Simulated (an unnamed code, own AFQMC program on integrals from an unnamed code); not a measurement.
**WSiH2 (quintet): AFQMC on the coupled-cluster ladder, def2-SVP**

Aim: compute WSiH2 (quintet) with auxiliary-field quantum Monte Carlo on the same integrals as coupled cluster, and set the energies side by side.

Program: unnamed code, Gaussian basis, and an in-house AFQMC program on its integrals; all values are calculated. Level of theory: def2-SVP, frozen cores. These are calculated values, not measurements.

Plan: CCSD(T) on UHF; PBE (unrestricted); r2SCAN (unrestricted); PBE0 (unrestricted); CCSDT(Q) on UHF; B3LYP (unrestricted); CCSD(T) on UHF; wB97M-V (unrestricted); B2PLYP (unrestricted); CCSD(T) on UHF; PBE (unrestricted); r2SCAN (unrestricted); PBE0 (unrestricted); B3LYP (unrestricted); wB97M-V (unrestricted); B2PLYP (unrestricted); Phaseless AFQMC, CISD trial on UHF; Phaseless AFQMC, single-determinant trial on UHF; CCSD(T) on ROHF; CCSDT(Q) on ROHF; Phaseless AFQMC, CISD trial on ROHF; Phaseless AFQMC, single-determinant trial on ROHF; Free-projection AFQMC, CISD trial on ROHF.

1 further run of the same task is left out (it didn't finish).

**1. What is computed**

The geometry is a PBE0/def2-TZVP stationary point (not a proven minimum) of the parent state, kept for this charge and spin. No spin-orbit coupling is included. Elements past krypton take def2 core potentials.

4 atoms, charge 0, spin multiplicity 5.

Atoms are counted from 1 here; the program's logs count them from 0.

Bond lengths: W1–Si2 2.515 Å, Si2–H3 1.489 Å, Si2–H4 1.489 Å. Angles: W1–Si2–H3 124.8°, W1–Si2–H4 124.8°, H3–Si2–H4 110.4°.

**2. CCSD(T) on UHF**

File in.yaml:

```yaml
crystal:
  periodic: [false, false, false]
  atoms:
    - {symbol: W, position_ang: [0.000000, 0.000000, 0.361868]}
    - {symbol: Si, position_ang: [0.000000, 0.000000, -2.153135]}
    - {symbol: H, position_ang: [0.000000, -1.223003, -3.003086]}
    - {symbol: H, position_ang: [0.000000, 1.223003, -3.003086]}
basis:
  gaussian: {orbitals: def2-SVP}
magnetization: {spin_polarized: true, initial_magnetization: 4}
correlation: {method: ccsd_t, electrons: outside_noble_gas, hamiltonian_folder: ham}
```

On the command line:

```console
> dft run in.yaml --threads 1 --pin off --events-out ev --progress --plain --max-ram 16896MiB --backend cuda --devices 0, --max-vram 18GiB
```

Standard output, shortened:

```text
Functional definition: HF
  name "HF"
  cite "Fock, Z. Phys. 61, 126 (1930) doi:10.1007/BF01340294"
  parent pbe
[...]
587 factors; integrals over basis functions are off by at most 1.2e-3 eV
[...]
mean field -9695.98636264 eV, -356.3209266513 hartree, gradient 2.7e-6 eV, S^2 6.962610; 22 other end points of the search recorded, 0 dependent functions left out
determinant -9695.98636264 eV, -356.3209266513 hartree, with singles and doubles -9701.25734127 eV, -356.5146315431 hartree
determinant -9694.38873161 eV, -356.2622147940 hartree, with singles and doubles -9699.41189829 eV, -356.4468127646 hartree
[...]
determinant -9693.06028364 eV, -356.2133952314 hartree, with singles and doubles -9698.77326804 eV, -356.4233435358 hartree
determinant -9694.13411264 eV, -356.2528577193 hartree, with singles and doubles -9701.00898903 eV, -356.5055047668 hartree
9 core orbitals not correlated: weight in the atoms' cores, before any rotation towards them, 0.999 or more for the frozen orbitals, at most 0.000 for the correlated occupied ones
reference -9695.98636264 eV, -356.3209266513 hartree; 8, 4 occupied and 43, 47 virtual orbitals, 587 factors
second order -4.33107294 eV of doubles, -0.00000000 eV of singles
cycle   1  -5.27352814 eV  change   -2.5e-3 eV  update   6.6e-3
[...]
cycle  12  -5.29465640 eV  change    1.4e-5 eV  update   1.0e-5
perturbative correction -0.18810939 eV, -0.0069128927 hartree
Total energy: -9701.46912843 eV, -356.5224145777 hartree
```

Run time: 10 s. Hardware: 1 × NVIDIA H100 80GB HBM3 with 1 thread of AMD EPYC 7R13 (Zen 3), shared host; peak host memory 1.6 GiB.

From the report: ⟨S²⟩ of the determinant 6.963 (pure quintet: 6.00); correlation -5.4828 eV; T1 0.045; largest double amplitude 0.09. The determinant is far from a pure spin state, so its energy mixes those of several spin states (harmless only where they are near-degenerate, as at dissociation).

This run also writes the integrals to the folder ham.

**3. PBE (unrestricted)**

in.yaml, as its differences from that of step 2:

```diff
@@ -10,2 +10,3 @@
 magnetization: {spin_polarized: true, initial_magnetization: 4}
-correlation: {method: ccsd_t, electrons: outside_noble_gas, hamiltonian_folder: ham}
+hamiltonian: {xc: {name: PBE}}
+output: {orbitals: {seedname: orbitals}}
```

On the command line:

```console
> dft run in.yaml --threads 1 --pin off --events-out ev --progress --plain --max-ram 5632MiB --backend cpu
```

Standard output, shortened:

```text
Functional definition: PBE
  name "PBE"
  cite "Perdew, Burke & Ernzerhof, Phys. Rev. Lett. 77, 3865 (1996) doi:10.1103/PhysRevLett.77.3865"
  parent pbe
[...]
619 factors; their error is unknown
[...]
mean field -9725.68691658 eV, -357.4124018771 hartree, gradient 3.0e-5 eV, S^2 6.441865; 10 other end points of the search recorded, 0 dependent functions left out
reference -9725.68695322 eV, -357.4124032234 hartree; 17, 13 occupied and 43, 47 virtual orbitals, 619 factors
Total energy: -9725.68695322 eV, -357.4124032234 hartree
```

Wall time 12 s (1 thread of AMD EPYC 7R13 (Zen 3), shared host); peak memory 1.6 GiB.

From the report: ⟨S²⟩ of the determinant 6.442 (pure quintet: 6.00).

**4. r2SCAN (unrestricted)**

in.yaml, as its differences from that of step 3:

```diff
@@ -10,3 +10,2 @@
 magnetization: {spin_polarized: true, initial_magnetization: 4}
-hamiltonian: {xc: {name: PBE}}
-output: {orbitals: {seedname: orbitals}}
+hamiltonian: {xc: {name: r2SCAN}}
```

Same command.

Standard output, shortened:

```text
Functional definition: r2SCAN
  name "r2SCAN"
  cite "Furness, Kaplan, Ning, Perdew & Sun, J. Phys. Chem. Lett. 11, 8208 (2020) doi:10.1021/acs.jpclett.0c02405"
  cite "Furness, Kaplan, Ning, Perdew & Sun, J. Phys. Chem. Lett. 11, 9248 (2020) doi:10.1021/acs.jpclett.0c03077"
  parent r2scan
[...]
619 factors; their error is unknown
[...]
mean field -9729.31710007 eV, -357.5458086594 hartree, gradient 5.7e-5 eV, S^2 6.673898; 6 other end points of the search recorded, 0 dependent functions left out
reference -9729.31711961 eV, -357.5458093775 hartree; 17, 13 occupied and 43, 47 virtual orbitals, 619 factors
Total energy: -9729.31711961 eV, -357.5458093775 hartree
```

It took 19 s on 1 thread of AMD EPYC 7R13 (Zen 3), shared host; peak memory 1.6 GiB.

From the report: ⟨S²⟩ of the determinant 6.674 (pure quintet: 6.00). The determinant is far from a pure spin state, so its energy mixes those of several spin states (harmless only where they are near-degenerate, as at dissociation).

**5. PBE0 (unrestricted)**

in.yaml, as its differences from that of step 4:

```diff
@@ -10,2 +10,3 @@
 magnetization: {spin_polarized: true, initial_magnetization: 4}
-hamiltonian: {xc: {name: r2SCAN}}
+hamiltonian: {xc: {name: PBE0}}
+output: {orbitals: {seedname: orbitals}}
```

Same command.

Standard output, shortened:

```text
Functional definition: PBE0
  name "PBE0"
  cite "Adamo & Barone, J. Chem. Phys. 110, 6158 (1999) doi:10.1063/1.478522"
  cite "Perdew, Burke & Ernzerhof, Phys. Rev. Lett. 77, 3865 (1996) doi:10.1103/PhysRevLett.77.3865"
  parent pbe
[...]
587 factors; integrals over basis functions are off by at most 1.2e-3 eV
[...]
mean field -9725.27279708 eV, -357.3971832659 hartree, gradient 6.0e-5 eV, S^2 6.650626; 6 other end points of the search recorded, 0 dependent functions left out
reference -9725.27282470 eV, -357.3971842810 hartree; 17, 13 occupied and 43, 47 virtual orbitals, 587 factors
Total energy: -9725.27282470 eV, -357.3971842810 hartree
```

Wall time 9.5 s (1 thread of AMD EPYC 7R13 (Zen 3), shared host); peak memory 1.6 GiB.

From the report: ⟨S²⟩ of the determinant 6.651 (pure quintet: 6.00). The determinant is far from a pure spin state, so its energy mixes those of several spin states (harmless only where they are near-degenerate, as at dissociation).

**6. CCSDT(Q) on UHF**

in.yaml, as its differences from that of step 5:

```diff
@@ -10,3 +10,2 @@
 magnetization: {spin_polarized: true, initial_magnetization: 4}
-hamiltonian: {xc: {name: PBE0}}
-output: {orbitals: {seedname: orbitals}}
+correlation: {method: ccsdt_q, electrons: outside_noble_gas}
```

On the command line:

```console
> dft run in.yaml --threads 1 --pin off --events-out ev --progress --plain --max-ram 16896MiB --backend cuda --devices 0, --max-vram 18GiB
```

Standard output, shortened:

```text
Functional definition: HF
  name "HF"
  cite "Fock, Z. Phys. 61, 126 (1930) doi:10.1007/BF01340294"
  parent pbe
[...]
1034 factors; integrals over basis functions are off by at most 1.7e-7 eV
[...]
mean field -9695.98638691 eV, -356.3209275434 hartree, gradient 2.8e-6 eV, S^2 6.962610; 23 other end points of the search recorded, 0 dependent functions left out
[...]
reference -9695.98638691 eV, -356.3209275434 hartree; 8, 4 occupied and 43, 47 virtual orbitals, 1034 factors
second order -4.33106261 eV of doubles, -0.00000000 eV of singles
cycle   1  -4.91015321 eV  change   -5.8e-1 eV  update   9.2e-2
[...]
cycle  48  -5.55625017 eV  change   -2.9e-7 eV  update   1.9e-7
perturbative correction -0.02052508 eV, -0.0007542828 hartree
Total energy: -9701.56316217 eV, -356.5258702540 hartree
```

Run time: 37 s. Hardware: 1 × NVIDIA H100 80GB HBM3 with 1 thread of AMD EPYC 7R13 (Zen 3), shared host; peak host memory 1.6 GiB.

From the report: ⟨S²⟩ of the determinant 6.963 (pure quintet: 6.00); correlation -5.5768 eV; T1 0.059; largest double amplitude 0.15. The determinant is far from a pure spin state, so its energy mixes those of several spin states (harmless only where they are near-degenerate, as at dissociation).

**7. B3LYP (unrestricted)**

in.yaml, as its differences from that of step 6:

```diff
@@ -10,2 +10,2 @@
 magnetization: {spin_polarized: true, initial_magnetization: 4}
-correlation: {method: ccsdt_q, electrons: outside_noble_gas}
+hamiltonian: {xc: {name: B3LYP}}
```

On the command line:

```console
> dft run in.yaml --threads 1 --pin off --events-out ev --progress --plain --max-ram 5632MiB --backend cpu
```

Standard output, shortened:

```text
Functional definition: B3LYP
  name "B3LYP"
  cite "Stephens, Devlin, Chabalowski & Frisch, J. Phys. Chem. 98, 11623 (1994) doi:10.1021/j100096a001"
  cite "Becke, Phys. Rev. A 38, 3098 (1988) doi:10.1103/PhysRevA.38.3098"
  cite "Lee, Yang & Parr, Phys. Rev. B 37, 785 (1988) doi:10.1103/PhysRevB.37.785"
  cite "Vosko, Wilk & Nusair, Can. J. Phys. 58, 1200 (1980) doi:10.1139/p80-159"
[...]
587 factors; integrals over basis functions are off by at most 1.2e-3 eV
[...]
mean field -9729.87020111 eV, -357.5661347478 hartree, gradient 5.7e-5 eV, S^2 6.514737; 10 other end points of the search recorded, 0 dependent functions left out
reference -9729.87041129 eV, -357.5661424718 hartree; 17, 13 occupied and 43, 47 virtual orbitals, 587 factors
Total energy: -9729.87041129 eV, -357.5661424718 hartree
```

It took 11 s on 1 thread of AMD EPYC 7R13 (Zen 3), shared host; peak memory 1.6 GiB.

From the report: ⟨S²⟩ of the determinant 6.515 (pure quintet: 6.00). The determinant is far from a pure spin state, so its energy mixes those of several spin states (harmless only where they are near-degenerate, as at dissociation).

**8. CCSD(T) on UHF**

in.yaml, as its differences from that of step 7:

```diff
@@ -8,4 +8,4 @@
 basis:
-  gaussian: {orbitals: def2-SVP}
+  gaussian: {orbitals: def2-TZVPP}
 magnetization: {spin_polarized: true, initial_magnetization: 4}
-hamiltonian: {xc: {name: B3LYP}}
+correlation: {method: ccsd_t, electrons: outside_noble_gas}
```

On the command line:

```console
> dft run in.yaml --threads 1 --pin off --events-out ev --progress --plain --max-ram 16896MiB --backend cuda --devices 0, --max-vram 18GiB
```

Standard output, shortened:

```text
Functional definition: HF
  name "HF"
  cite "Fock, Z. Phys. 61, 126 (1930) doi:10.1007/BF01340294"
  parent pbe
[...]
767 factors; integrals over basis functions are off by at most 1.3e-3 eV
[...]
mean field -9699.02983152 eV, -356.4327720699 hartree, gradient 2.3e-6 eV, S^2 6.962010; 25 other end points of the search recorded, 0 dependent functions left out
[...]
reference -9699.02983152 eV, -356.4327720699 hartree; 8, 4 occupied and 109, 113 virtual orbitals, 767 factors
second order -5.63197786 eV of doubles, -0.00000000 eV of singles
cycle   1  -6.55409412 eV  change   -4.7e-1 eV  update   2.7e-2
[...]
cycle  14  -6.60765259 eV  change    3.4e-6 eV  update   1.3e-5
perturbative correction -0.31709902 eV, -0.0116531740 hartree
Total energy: -9705.95458313 eV, -356.6872519977 hartree
```

It took 43 s on 1 × NVIDIA H100 80GB HBM3 with 1 thread of AMD EPYC 7R13 (Zen 3), shared host; peak host memory 1.6 GiB.

From the report: ⟨S²⟩ of the determinant 6.962 (pure quintet: 6.00); correlation -6.9248 eV; T1 0.047; largest double amplitude 0.06. The determinant is far from a pure spin state, so its energy mixes those of several spin states (harmless only where they are near-degenerate, as at dissociation).

**9. wB97M-V (unrestricted)**

in.yaml, as its differences from that of step 8:

```diff
@@ -8,4 +8,5 @@
 basis:
-  gaussian: {orbitals: def2-TZVPP}
+  gaussian: {orbitals: def2-SVP}
 magnetization: {spin_polarized: true, initial_magnetization: 4}
-correlation: {method: ccsd_t, electrons: outside_noble_gas}
+hamiltonian: {xc: {name: wB97M-V}}
+output: {orbitals: {seedname: orbitals}}
```

On the command line:

```console
> dft run in.yaml --threads 1 --pin off --events-out ev --progress --plain --max-ram 5632MiB --backend cpu
```

Standard output, shortened:

```text
Functional definition: wB97M-V
  name "wB97M-V"
  cite "Mardirossian & Head-Gordon, J. Chem. Phys. 144, 214110 (2016) doi:10.1063/1.4952647"
  cite "Becke, J. Chem. Phys. 107, 8554 (1997) doi:10.1063/1.475007"
  cite "Vydrov & Van Voorhis, J. Chem. Phys. 133, 244103 (2010) doi:10.1063/1.3521275"
  # Of w^i u^j: cxij and so on, Table III.
[...]
  gx(w, u) = 1 - cx + cx01*u + cx10*w
[...]
587 factors; integrals over basis functions are off by at most 1.2e-3 eV
188 factors; integrals over basis functions are off by at most 6.2e-4 eV
[...]
mean field -9725.16148677 eV, -357.3930926874 hartree, gradient 4.4e-5 eV, S^2 6.664854; 9 other end points of the search recorded, 0 dependent functions left out
reference -9725.16152788 eV, -357.3930941984 hartree; 17, 13 occupied and 43, 47 virtual orbitals, 587 factors
Total energy: -9725.16152788 eV, -357.3930941984 hartree
```

Run time: 66 s. Hardware: 1 thread of AMD EPYC 7R13 (Zen 3), shared host; peak memory 1.6 GiB.

From the report: ⟨S²⟩ of the determinant 6.665 (pure quintet: 6.00). The determinant is far from a pure spin state, so its energy mixes those of several spin states (harmless only where they are near-degenerate, as at dissociation).

(Part 1 of 3 ends here.)
